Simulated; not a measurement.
# K3LuSi2O7: further runs on the relaxed cell

Aim: for K3LuSi2O7, compute bands, density of states and charges and locate the band edges and the effective masses.

Computed with an electronic-structure code (DFT PBEsol, scalar-relativistic, plane waves, PAW, unless a step's input says otherwise).

2 further runs of the same task are left out: 2 set aside as unsound or not needed. Runs told in other sessions of the task aren't counted.

## Step 1: The structure to begin with

The structure is hexagonal, space group P6_3/mmc (No. 194). The conventional cell has a = 5.715 Å, b = 5.715 Å, c = 13.997 Å, α = 90.00°, β = 90.00°, γ = 120.00°. K (site symmetry -6m2) has 6 O at 2.79 Å in its first shell of neighbours. K (site symmetry 3m) has 9 O at 2.86 to 2.99 Å and 1 Si at 3.07 Å in its first shell of neighbours. Around Lu (site symmetry -3m) lie 6 O at 2.20 Å. Around Si (site symmetry 3m) lie 4 O at 1.63 to 1.66 Å. Around O (site symmetry m) lie 1 Si at 1.63 Å and 1 Lu at 2.20 Å. O (site symmetry -6m2) is surrounded by 2 Si at 1.66 Å.

As a file:

```
CELL_PARAMETERS angstrom
5.71505 0.00000 0.00000
-2.85753 4.94938 0.00000
0.00000 0.00000 13.99744
ATOMIC_POSITIONS crystal
K 0.00000 0.00000 0.25000
K 0.00000 0.00000 0.75000
K 0.33333 0.66667 0.08784
K 0.66667 0.33333 0.58784
K 0.33333 0.66667 0.41216
K 0.66667 0.33333 0.91216
Lu 0.00000 0.00000 0.00000
Lu 0.00000 0.00000 0.50000
Si 0.66667 0.33333 0.13161
Si 0.33333 0.66667 0.63161
Si 0.66667 0.33333 0.36839
Si 0.33333 0.66667 0.86839
O 0.35436 0.17718 0.09499
O 0.17718 0.35436 0.59499
O 0.82282 0.17718 0.09499
O 0.64564 0.82282 0.59499
O 0.82282 0.64564 0.09499
O 0.17718 0.82282 0.59499
O 0.82282 0.64564 0.40501
O 0.64564 0.82282 0.90501
O 0.82282 0.17718 0.40501
O 0.17718 0.35436 0.90501
O 0.35436 0.17718 0.40501
O 0.17718 0.82282 0.90501
O 0.66667 0.33333 0.25000
O 0.33333 0.66667 0.75000
```

This cell was relaxed beforehand with the same method: volume 15.23 Å³/atom, gap on the mesh 3.72 eV.

## Step 2: Static run: bands, density of states and charges

The input, input.yaml:

```yaml
crystal:
  lattice:
    - [5.7150509705, 0.0, 0.0]
    - [-2.8575254852, 4.9493793243, 0.0]
    - [0.0, 0.0, 13.9974413168]
  atoms:
    - { symbol: K, position: [0.0, 0.0, 0.25] }
    - { symbol: K, position: [0.0, 0.0, 0.75] }
    - { symbol: K, position: [0.3333333333, 0.6666666667, 0.0878377793] }
    - { symbol: K, position: [0.6666666667, 0.3333333333, 0.5878377793] }
    - { symbol: K, position: [0.3333333333, 0.6666666667, 0.4121622207] }
    - { symbol: K, position: [0.6666666667, 0.3333333333, 0.9121622207] }
    - { symbol: Lu, position: [0.0, 0.0, 0.0] }
    - { symbol: Lu, position: [0.0, 0.0, 0.5] }
    - { symbol: Si, position: [0.6666666667, 0.3333333333, 0.1316143944] }
    - { symbol: Si, position: [0.3333333333, 0.6666666667, 0.6316143944] }
    - { symbol: Si, position: [0.6666666667, 0.3333333333, 0.3683856056] }
    - { symbol: Si, position: [0.3333333333, 0.6666666667, 0.8683856056] }
    - { symbol: O, position: [0.3543605206, 0.1771802603, 0.0949905889] }
    - { symbol: O, position: [0.1771802603, 0.3543605206, 0.5949905889] }
    - { symbol: O, position: [0.8228197397, 0.1771802603, 0.0949905889] }
    - { symbol: O, position: [0.6456394794, 0.8228197397, 0.5949905889] }
    - { symbol: O, position: [0.8228197397, 0.6456394794, 0.0949905889] }
    - { symbol: O, position: [0.1771802603, 0.8228197397, 0.5949905889] }
    - { symbol: O, position: [0.8228197397, 0.6456394794, 0.4050094111] }
    - { symbol: O, position: [0.6456394794, 0.8228197397, 0.9050094111] }
    - { symbol: O, position: [0.8228197397, 0.1771802603, 0.4050094111] }
    - { symbol: O, position: [0.1771802603, 0.3543605206, 0.9050094111] }
    - { symbol: O, position: [0.3543605206, 0.1771802603, 0.4050094111] }
    - { symbol: O, position: [0.1771802603, 0.8228197397, 0.9050094111] }
    - { symbol: O, position: [0.6666666667, 0.3333333333, 0.25] }
    - { symbol: O, position: [0.3333333333, 0.6666666667, 0.75] }
basis:
  ecutwfc: 420
kpoints:
  mp_grid: { grid: [6, 6, 2] }
  band_path:
    path:
      - [[0.0, 0.0, 0.0], [0.5, 0.0, 0.0], [0.33333333, 0.33333333, 0.0], [0.0, 0.0, 0.0], [0.0, 0.0, 0.5], [0.5, 0.0, 0.5], [0.33333333, 0.33333333, 0.5], [0.0, 0.0, 0.5]]
      - [[0.5, 0.0, 0.5], [0.5, 0.0, 0.0]]
      - [[0.33333333, 0.33333333, 0.5], [0.33333333, 0.33333333, 0.0]]
    npoints: 10
hamiltonian:
  xc: pbesol
scf:
  occupations: { method: gaussian, width: 0.02 }
  n_extra_bands: 65
output:
  forces: true
  stress: true
  eigenvalues: true
  populations: true
  dos: { projected: true, de: 0.02, nscf_kmesh: { grid: [9, 9, 3] } }
  bader: false
  write_density: true
  write_potential: true
  elf: true
  volumetric_format: npy
```

Launch:

```
dft run input.yaml --threads 8 --pin off --max-ram 22528MiB --backend cpu --events-out ev --progress --plain --runs-dir out
```

The program printed:

```text
Warning: RAYON_NUM_THREADS=8 ignored (pool sized by the plan → 8); use --threads N
Lu: projections on atomic orbitals take those of the free atom [Kr 4d10] 4f14 5s2 5p6 5d1 6s2, of charge +0.00 (hamiltonian.pseudopotentials.projection_atoms); the dataset's partial waves leave at most 5.1e-5 of an orbital's norm unspanned inside its sphere
scf.n_extra_bands = 65 over 102 filled bands (N_el = 204.0): the run solves 167 bands
Engine: dft, aarch64-unknown-linux-gnu
Pseudopotentials: kind: paw
Pseudopotential: K, paw, valence charge 9, recommended cutoff 420 eV (normal), K.paw
Pseudopotential: Lu, paw, valence charge 25, recommended cutoff 420 eV (normal), Lu.paw
Pseudopotential: Si, paw, valence charge 4, recommended cutoff 420 eV (normal), Si.paw
Pseudopotential: O, paw, valence charge 6, recommended cutoff 420 eV (normal), O.paw
Functional definition: PBEsol
  exchange = pbesol_x
  correlation = pbesol_c
Crystal: 26 atoms, lattice volume = 395.931 Å³
Basis set: ecut = 420 eV, 7787 PW (Γ), exchange–correlation on 80×80×192 points (8 copies of the dense FFT grid, shifted against one another)
Bands: 167, of which v1, the nominal top of the filled ones, is band 102 counted from 1 (101 counted from 0)
Symmetry: 24 space group operations
Space group: P63/mmc (ITA 194), of the structure as read, at distance tolerance 7.3e-5 Å
k-points: 14 of 72
Non-local potential: K, projectors of the file, l = 0: 3, l = 1: 2, l = 2: 2
Non-local potential: Lu, projectors of the file, l = 0: 3, l = 1: 2, l = 2: 2, l = 3: 3
Non-local potential: Si, projectors of the file, l = 0: 2, l = 1: 2, l = 2: 2
Non-local potential: O, projectors of the file, l = 0: 2, l = 1: 2, l = 2: 1
PAW form: soft (Blöchl's): semilocal exchange-correlation on the pseudo side does not see the compensation charge
PAW frozen core: K, regenerated for the run's functional, and the local potential with it (the file was generated under x = pbe(κ = 0.804, μ = 0.2195149727645171), c = pbe(β = 0.06672455060314922))
PAW frozen core: Lu, regenerated for the run's functional, and the local potential with it (the file was generated under x = pbe(κ = 0.804, μ = 0.2195149727645171), c = pbe(β = 0.06672455060314922))
PAW frozen core: Si, regenerated for the run's functional, and the local potential with it (the file was generated under x = pbe(κ = 0.804, μ = 0.2195149727645171), c = pbe(β = 0.06672455060314922))
PAW frozen core: O, regenerated for the run's functional, and the local potential with it (the file was generated under x = pbe(κ = 0.804, μ = 0.2195149727645171), c = pbe(β = 0.06672455060314922))
PAW one-centre angular grid: K, 110 points (default); XC on 64 Gauss nodes
PAW one-centre angular grid: Lu, 590 points (default); XC on 64 Gauss nodes
PAW one-centre angular grid: Si, 110 points (default); XC on 64 Gauss nodes
PAW one-centre angular grid: O, 110 points (default); XC on 64 Gauss nodes
Initial density: superposition of atomic densities (neutral atoms: chi_scale 0, normalization atom), corrected by the library's trained network
Initial wavefunctions: pseudopotential atomic-orbital guess
Functional: x = pbesol(κ = 0.804, μ = 0.12345679012345678), c = pbesol(β = 0.046)
SCF iter   1: F=—  HF=-48692.816768 eV  |F-HF|=—  |Δ(HF+E_count)|=         —  Δρ=1.20e-2  dr2=4.60e-1  ethr=1.77e-3  ⟨swp⟩=5.9  Hψ=10821  notcnv=0  defer=453
preconditioner: auto → Resta (q_TF=auto, 2.443 Å⁻¹)  ε∞=3.0  [insulator: Δε(μ)=3.547 eV  Ē_g=18.458 eV  σ=0.020 eV  W_gap=1.00  n_scr=94 (ndim 8)  ℏωp=26.4 eV  f_vac=0.122  D(μ)=0.00/eV (n_scr^D=0)  ε∞_Penn≈3.0]
SCF iter   2: F=—  HF=-48692.693965 eV  |F-HF|=—  |Δ(HF+E_count)|=   1.23e-1  Δρ=2.40e-3  dr2=1.25e-2  ethr=2.25e-4  ⟨swp⟩=2.0  Hψ=3703  notcnv=0  defer=824
SCF iter   3: F=—  HF=-48692.692172 eV  |F-HF|=—  |Δ(HF+E_count)|=   1.79e-3  Δρ=9.71e-4  dr2=2.88e-3  ethr=6.14e-6  ⟨swp⟩=2.1  Hψ=2665  notcnv=0  defer=824
SCF iter   4: F=—  HF=-48692.692757 eV  |F-HF|=—  |Δ(HF+E_count)|=   5.85e-4  Δρ=4.00e-4  dr2=6.01e-4  ethr=1.41e-6  ⟨swp⟩=2.0  Hψ=2784  notcnv=0  defer=824
SCF iter   5: F=—  HF=-48692.692484 eV  |F-HF|=—  |Δ(HF+E_count)|=   2.73e-4  Δρ=1.29e-4  dr2=7.25e-5  ethr=2.95e-7  ⟨swp⟩=2.4  Hψ=2963  notcnv=0  defer=824
SCF iter   6: F=—  HF=-48692.692374 eV  |F-HF|=—  |Δ(HF+E_count)|=   1.11e-4  Δρ=6.99e-5  dr2=2.15e-5  ethr=3.56e-8  ⟨swp⟩=2.0  Hψ=2830  notcnv=0  defer=824
SCF iter   7: F=—  HF=-48692.692387 eV  |F-HF|=—  |Δ(HF+E_count)|=   1.30e-5  Δρ=2.23e-5  dr2=2.69e-6  ethr=1.05e-8  ⟨swp⟩=2.0  Hψ=2734  notcnv=0  defer=824
SCF iter   8: F=—  HF=-48692.692392 eV  |F-HF|=—  |Δ(HF+E_count)|=   5.65e-6  Δρ=5.59e-6  dr2=2.76e-7  ethr=1.32e-9  ⟨swp⟩=2.0  Hψ=2502  notcnv=0  defer=824
SCF iter   9: F=-48692.692393 eV  HF=-48692.692393 eV  |F-HF|=5.34e-8  |Δ(HF+E_count)|=   6.40e-7  Δρ=1.89e-6  dr2=1.94e-8  ethr=4.90e-11  ⟨swp⟩=16.6  Hψ=20457  notcnv=0
SCF 1 converged in 9 iterations: F = -48692.692393 eV  dr2 = 1.94e-8
NSCF: frozen V_eff on 93 k-points
NSCF: frozen V_eff on 24 k-points
SCF converged after 9 iterations
Free energy (F): -48692.692393 eV
Harris-Foulkes:  -48692.692393 eV  (|F-HF|=5.34e-8)
Internal energy: -48692.692393 eV  (E = F + TS)
E sigma→0 (E₀):  -48692.692393 eV
Fermi energy:    7.429532 eV
--- Per-component energies (eV) ---
  E_band       = -842.602253
  E_kinetic    = 5026.499992
  E_local      = -27662.796710  (includes V_loc(G=0)·N_el)
  E_nonlocal   = 2021.047568
  E_hartree    = 11392.643451
  E_xc         = -2490.951460
  E_vxc        = -3017.676866  (∫ρ·V_xc dr)
  E_paw        = -23217.366550  (= ΣΔE_a)
  E_vpaw       = 5.011014  (= ΣTr[D̂ρ^β])
  E_aug_tail   = 0.035111  (compensation charges beyond the density's cutoff)
  E_ewald      = -13765.455715
  E_core_change = 3.651920  (= ΣΔE_core)
  E_smearing   = -0.000000  (= −TS)
  E_closure    = -0.000000  (closes the sum)
  Σ components = -48692.692393   (vs F -48692.692393, Δ=0.00e0)
--- Forces (eV/Å), atoms counted from 1 ---
  atom   1  K      0.00000000     0.00000000    -0.00000000
  atom   2  K     -0.00000000     0.00000000     0.00000000
  atom   3  K      0.00000000     0.00000000    -0.00010750
  atom   4  K      0.00000000    -0.00000000    -0.00010750
  atom   5  K      0.00000000     0.00000000     0.00010750
  atom   6  K      0.00000000    -0.00000000     0.00010750
  atom   7  Lu     0.00000000     0.00000000     0.00000000
  atom   8  Lu     0.00000000    -0.00000000     0.00000000
  atom   9  Si    -0.00000000    -0.00000000     0.00074401
  atom  10  Si     0.00000000     0.00000000     0.00074401
  atom  11  Si     0.00000000    -0.00000000    -0.00074401
  atom  12  Si     0.00000000     0.00000000    -0.00074401
  atom  13  O      0.00020448     0.00011805    -0.00015745
  atom  14  O      0.00000000     0.00023611    -0.00015745
  atom  15  O     -0.00020448     0.00011805    -0.00015745
  atom  16  O     -0.00020448    -0.00011805    -0.00015745
  atom  17  O     -0.00000000    -0.00023611    -0.00015745
  atom  18  O      0.00020448    -0.00011805    -0.00015745
  atom  19  O     -0.00000000    -0.00023611     0.00015745
  atom  20  O     -0.00020448    -0.00011805     0.00015745
  atom  21  O     -0.00020448     0.00011805     0.00015745
  atom  22  O      0.00000000     0.00023611     0.00015745
  atom  23  O      0.00020448     0.00011805     0.00015745
  atom  24  O      0.00020448    -0.00011805     0.00015745
  atom  25  O     -0.00000000     0.00000000     0.00000000
  atom  26  O      0.00000000     0.00000000    -0.00000000
  max |Σ_I F_I| component: 3.58e-18 eV/Å
--- Stress (GPa, compression-positive) ---
        0.003756       0.000000       0.000000
        0.000000       0.003756      -0.000000
        0.000000      -0.000000       0.011015
  P = ⅓ Tr σ = 0.0062 GPa (0.062 kbar)
--- Band table (eV; the first three rows and the last of 14) ---
  k-point 0: bands = ["-47.3637", "-47.3637", "-22.3754", "-22.3728", "-22.3577", "-22.3550", "-22.2107", "-22.2099", "-18.3320", "-18.3289", "-18.3126", "-18.3126", "-18.3125", "-18.3125", "-13.1705", "-13.1124", "-12.1287", "-11.8078", "-11.5898", "-11.3105", "-10.8886", "-10.8886", "-10.8680", "-10.8680", "-10.6408", "-10.6408", "-10.6186", "-10.6186", "-6.1617", "-6.1541", "-6.0519", "-6.0519", "-6.0509", "-6.0250", "-6.0174", "-6.0174", "-5.9698", "-5.9698", "-5.9464", "-5.9464", "-5.8212", "-5.8212", "-5.8095", "-5.8095", "-5.7523", "-5.7349", "-2.2787", "-1.9988", "-0.3416", "0.5569", "0.6740", "1.2545", "1.2545", "1.2563", "1.6396", "1.6396", "1.7091", "1.7091", "2.2881", "2.2881", "2.6414", "3.0123", "3.0123", "3.1252", "3.2284", "3.2396", "3.2396", "3.2987", "3.2987", "3.4950", "3.4950", "3.5898", "3.5898", "3.6118", "3.6180", "3.6180", "3.9204", "3.9207", "3.9527", "3.9527", "3.9955", "3.9964", "4.0800", "4.0800", "4.3158", "4.4824", "4.4824", "4.6591", "4.7173", "4.7173", "4.9243", "4.9243", "4.9599", "4.9599", "5.1419", "5.1419", "5.3425", "5.3425", "5.4201", "5.4263", "5.5641", "5.5711", "9.2880", "10.1012", "11.6660", "11.6959", "11.6959", "11.6988", "11.8784", "11.8784", "12.1059", "12.6813", "12.6813", "12.6910", "12.6910", "12.7696", "13.0216", "13.2350", "13.2350", "13.2751", "13.2751", "13.4026", "13.9808", "13.9808", "14.4169", "14.4169", "14.5266", "14.7643", "14.7742", "14.7742", "14.8920", "14.8920", "15.0726", "15.1810", "15.6151", "15.8571", "16.0921", "16.3096", "16.3096", "16.3417", "16.3417", "16.3549", "16.3549", "16.6668", "16.6668", "16.6865", "16.6865", "16.8224", "16.8224", "16.8480", "16.9126", "17.0354", "17.3251", "17.3251", "17.4047", "17.4047", "17.5633", "17.6130", "17.6130", "17.7514", "18.0836", "18.0836", "18.1766", "18.4500", "18.4500", "18.5677", "18.6780"]
[... 3 lines left out ...]
--- Löwdin populations: 26 sites ---
  site symbol       q [e]
     0      K      8.1241
     1      K      8.1241
     2      K      8.1163
     3      K      8.1163
     4      K      8.1163
     5      K      8.1163
     6     Lu     24.0915
     7     Lu     24.0915
     8     Si      2.4686
     9     Si      2.4686
    10     Si      2.4686
    11     Si      2.4686
    12      O      6.8412
    13      O      6.8412
    14      O      6.8412
    15      O      6.8412
    16      O      6.8412
    17      O      6.8412
    18      O      6.8412
    19      O      6.8412
    20      O      6.8412
    21      O      6.8412
    22      O      6.8412
    23      O      6.8412
    24      O      6.8153
    25      O      6.8153
  spilling = 0.007374 (of n_electrons = 204.000000)
```

It took 89 s on 8 threads of Arm Neoverse V1, shared host; peak memory 4.5 GiB.

Per atom:

```csv
atom,Löwdin electrons
K1,8.12
K2,8.12
K3,8.12
K4,8.12
K5,8.12
K6,8.12
Lu7,24.09
Lu8,24.09
Si9,2.47
Si10,2.47
Si11,2.47
Si12,2.47
O13,6.84
O14,6.84
O15,6.84
O16,6.84
O17,6.84
O18,6.84
O19,6.84
O20,6.84
O21,6.84
O22,6.84
O23,6.84
O24,6.84
O25,6.82
O26,6.82
```

The Löwdin counts miss 1.50 of the 204 electrons, which the atomic orbitals do not span, so they are no charges.

bands.tsv at the labelled points (eV, zero at the valence-band top; the bands nearest the gap):

```
point  band 99  band 100  band 101  band 102  band 103  band 104  band 105  band 106
    Γ    -0.15     -0.15     -0.01      0.00      3.72      4.53      6.09      6.12
    M    -0.39     -0.36     -0.34     -0.18      5.10      5.11      6.21      6.41
    K    -0.58     -0.34     -0.34     -0.31      5.18      5.18      6.49      6.49
    Γ    -0.15     -0.15     -0.01      0.00      3.72      4.53      6.09      6.12
    A    -0.15     -0.15      0.00      0.00      4.07      4.07      6.21      6.21
    L    -0.40     -0.40     -0.23     -0.23      5.11      5.11      6.29      6.29
    H    -0.48     -0.48     -0.34     -0.34      5.18      5.18      6.44      6.44
    A    -0.15     -0.15      0.00      0.00      4.07      4.07      6.21      6.21
    L    -0.40     -0.40     -0.23     -0.23      5.11      5.11      6.29      6.29
    M    -0.39     -0.36     -0.34     -0.18      5.10      5.11      6.21      6.41
    H    -0.48     -0.48     -0.34     -0.34      5.18      5.18      6.44      6.44
    K    -0.58     -0.34     -0.34     -0.31      5.18      5.18      6.49      6.49
```

Highest filled and lowest empty level along the path:

```
distance (1/Å)  highest filled (eV)  lowest empty (eV)
          0.00                 0.00               3.72
          0.25                -0.13               4.11
          0.51                -0.18               4.89
          0.71                -0.19               5.11
          0.85                -0.27               5.15
          1.00                -0.31               5.18
          1.29                -0.25               4.69
          1.59                -0.06               3.85
          1.78                 0.00               3.73
          1.87                 0.00               3.85
          1.96                 0.00               4.07
          2.21                -0.13               4.38
          2.47                -0.22               4.99
          2.67                -0.24               5.12
          2.81                -0.30               5.15
          2.96                -0.34               5.18
          3.25                -0.26               4.84
          3.55                -0.06               4.18
          3.72                -0.22               5.11
          3.81                -0.19               5.11
          3.89                -0.18               5.10
          3.96                -0.34               5.18
          4.05                -0.34               5.18
          4.14                -0.31               5.18
```

Counts of states by energy window (eV from the valence-band top), total and by projection:

| from | to | total | K 4s | Lu 5d | Lu 4f | Si 3p | O 2p |
| --- | --- | --- | --- | --- | --- | --- | --- |
| -7 | -6 | 0.00 | 0.00 | 0.00 | 0.00 | 0.00 | 0.00 |
| -6 | -5 | 3.89 | 0.01 | 0.16 | 0.02 | 0.09 | 2.61 |
| -5 | -4 | 11.29 | 0.02 | 0.44 | 0.10 | 1.45 | 8.32 |
| -4 | -3 | 8.82 | 0.01 | 0.27 | 0.36 | 0.98 | 6.63 |
| -3 | -2 | 22.43 | 0.37 | 0.97 | 2.39 | 0.46 | 17.31 |
| -2 | -1 | 41.69 | 0.06 | 0.59 | 22.92 | 0.38 | 16.92 |
| -1 | 0 | 19.86 | 0.03 | 0.17 | 2.17 | 0.11 | 16.96 |
| 0 | 1 | 0.02 | 0.00 | 0.00 | 0.00 | 0.00 | 0.02 |
| 1 | 2 | 0.00 | 0.00 | 0.00 | 0.00 | 0.00 | 0.00 |
| 2 | 3 | 0.00 | 0.00 | 0.00 | 0.00 | 0.00 | 0.00 |
| 3 | 4 | 0.12 | 0.08 | 0.00 | 0.00 | 0.00 | 0.00 |
| 4 | 5 | 2.29 | 1.51 | 0.03 | 0.00 | 0.06 | 0.16 |
| 5 | 6 | 1.59 | 0.97 | 0.03 | 0.00 | 0.05 | 0.11 |
| 6 | 7 | 14.72 | 1.47 | 6.65 | 0.00 | 1.24 | 1.02 |
| 7 | 8 | 12.42 | 1.34 | 2.34 | 0.00 | 0.95 | 0.91 |
| 8 | 9 | 16.09 | 1.15 | 1.26 | 0.00 | 2.67 | 1.09 |

Below -7 eV lie 96 or so more states.

Density in a lattice plane of the grid's cell (edges 5.72 and 14.00 Å, at 0.333 of the third edge), which holds K and Si and O.

Values in e/Å³, 12 rows by 6 columns:
```
0.34 6.53 0.38 0.60 4.19 0.57
0.07 0.32 0.07 0.05 0.28 0.05
0.02 0.04 0.02 0.00 0.00 0.00
0.07 0.32 0.07 0.05 0.28 0.05
0.34 6.53 0.38 0.60 4.19 0.57
0.06 0.11 0.06 0.06 0.14 0.06
0.34 0.06 0.38 0.70 0.26 0.74
0.07 0.02 0.08 0.24 0.38 0.24
0.01 0.02 0.02 0.39 7.14 0.37
0.07 0.02 0.08 0.24 0.38 0.24
0.34 0.06 0.38 0.70 0.26 0.74
0.06 0.11 0.06 0.06 0.14 0.06
```
Columns run along the first of these edges and rows up along the second, over one cell in 6 and 12 even steps from the bottom left corner. Atoms in the plane (fractional): K at (0.67, 0.59), K at (0.67, 0.91), Si at (0.67, 0.13), Si at (0.67, 0.37), O at (0.18, 0.59), O at (0.18, 0.91), O at (0.67, 0.25).

ELF in the same plane.

Ten even steps from ' ' (0.00) to '@' (0.87):
```
++@@@@##  ++@@@@%%  
##%%++@@..##@@%%@@  
++%%%%**  ::@@@@++  
              ..    
                    
              ..    
++%%%%**  ::@@@@++  
##%%++@@..##@@%%@@  
++@@@@##  ++@@@@%%  
  ....        ..    
++    --**++::::==**
##..  ++%%%%::..##%%
++    --++++....--++
          --@@@@++  
        ..##%%++@@::
          --@@@@++  
++    --++++....--++
##..  ++%%%%::..##%%
++    --**++::::==**
  ....        ..    
```
Columns run along the first of these edges and rows up along the second, over one cell in 10 and 20 even steps from the bottom left corner. Atoms in the plane (fractional): K at (0.67, 0.59), K at (0.67, 0.91), Si at (0.67, 0.13), Si at (0.67, 0.37), O at (0.18, 0.59), O at (0.18, 0.91), O at (0.67, 0.25).

Both are smooth fields of the valence electrons: close to the nuclei they are not physical.

The highest ELF values outside the cores: 0.85 in the shell around O, 0.6 Å from O; 0.84 beside O, off the lines to its neighbours, 0.7 Å from O; 0.84 on the O–Si line, 0.7 Å from O.

[end of part 1 of 2]
